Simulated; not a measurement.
# LiBr5: what a guessed cell relaxes into

Aim: relax a trial structure of LiBr5 and see where it ends.

Computed with an electronic-structure code (DFT PBE, scalar-relativistic, plane waves, PAW, unless a step's input says otherwise).

### 1 The starting structure

Symmetry: P6/mmm, No. 191, hexagonal system. Conventional cell: a = 6.412 Å, b = 6.412 Å, c = 5.277 Å, α = 90.00°, β = 90.00°, γ = 120.00°. Around Li (site symmetry 6/mmm) lie 18 Br at 3.70 to 4.15 Å. Br (site symmetry -6m2) is surrounded by 9 Br at 3.22 to 3.70 Å and 3 Li at 3.70 Å. Br (site symmetry mmm) has 8 Br at 3.21 to 3.22 Å and 4 Li at 4.15 Å as nearest neighbours.

Structure file:

```
Li Br
1.0
     6.41206    0.00000    0.00000
    -3.20603    5.55301    0.00000
     0.00000    0.00000    5.27747
Li Br
1 5
Direct
  0.00000 0.00000 0.00000
  0.33333 0.66667 0.00000
  0.66667 0.33333 0.00000
  0.50000 0.00000 0.50000
  0.50000 0.50000 0.50000
  0.00000 0.50000 0.50000
```

The cell is invented: species swapped into a database cell of CeIr5 (P6/mmm, No. 191), with Li on the Ce sites and Br on the Ir sites. Its size is a rough estimate.

### 2 Probe: one point on a coarse mesh

File input.yaml:

```yaml
crystal:
  lattice:
    - [6.41206207, 0.0, 0.0]
    - [-3.20603103, 5.55300864, 0.0]
    - [0.0, 0.0, 5.27746803]
  atoms:
    - { symbol: Li, position: [0.0, 0.0, 0.0] }
    - { symbol: Br, position: [0.33333333, 0.66666667, 0.0] }
    - { symbol: Br, position: [0.66666667, 0.33333333, 0.0] }
    - { symbol: Br, position: [0.5, 0.0, 0.5] }
    - { symbol: Br, position: [0.5, 0.5, 0.5] }
    - { symbol: Br, position: [0.0, 0.5, 0.5] }
basis:
  ecutwfc: 420
kpoints:
  mp_grid: { grid: [3, 3, 4] }
hamiltonian:
  xc: pbe
scf:
  occupations: { method: gaussian, width: 0.1 }
  lower_state_search: "off"
output:
  forces: true
  stress: true
  eigenvalues: true
```

On the command line:

```sh
> dft run input.yaml --threads 1 --pin off --max-ram 2048MiB --backend cpu --events-out ev --progress --plain --runs-dir out
```

Output, cut to the lines that bear on the results:

```text
Warning: RAYON_NUM_THREADS=1 ignored (pool sized by the plan → 1); use --threads N
[...]
Pseudopotentials: kind: paw
Pseudopotential: Li, paw, valence charge 3, recommended cutoff 420 eV (normal), Li.paw
Pseudopotential: Br, paw, valence charge 7, recommended cutoff 420 eV (normal), Br.paw
Functional definition: PBE
[...]
Crystal: 6 atoms, lattice volume = 187.911 Å³
Basis set: ecut = 420 eV, 3713 PW (Γ), exchange–correlation on 90×90×72 points (8 copies of the dense FFT grid, shifted against one another)
Bands: 25, of which v1, the nominal top of the filled ones, is band 19 counted from 1 (18 counted from 0)
Symmetry: 24 space group operations
Space group: P6/mmm (ITA 191), of the structure as read, at distance tolerance 5.7e-5 Å
[...]
SCF converged after 8 iterations
Free energy (F): -14119.823466 eV
[...]
E sigma→0 (E₀):  -14119.803072 eV
Entropy (-TS):   -0.040790 eV (-6.798 meV/atom)
Fermi energy:    2.319457 eV
[...]
--- Forces (eV/Å), atoms counted from 1 ---
  atom   1  Li     0.00000000    -0.00000000     0.00000000
  atom   2  Br     0.00000000     0.00000000     0.00000000
  atom   3  Br    -0.00000000    -0.00000000     0.00000000
  atom   4  Br    -0.00000000     0.00000000     0.00000000
  atom   5  Br     0.00000000     0.00000000     0.00000000
  atom   6  Br     0.00000000     0.00000000     0.00000000
[...]
--- Stress (GPa, compression-positive) ---
       -1.267865       0.000000       0.000000
        0.000000      -1.267865       0.000000
        0.000000       0.000000       3.040804
  P = ⅓ Tr σ = 0.1684 GPa (1.684 kbar)
--- Band table (eV; the first three rows and the last of 9) ---
[... band rows left out ...]
[...]
```

Wall time 2.1 s (1 thread of Arm Neoverse V2, shared host); peak memory 0.37 GiB.

From the probe: pressure 0.2 GPa, largest force 0.00 eV/Å, gap on this mesh none (metal). The coarse relaxation is skipped.

[end of part 1 of 4]
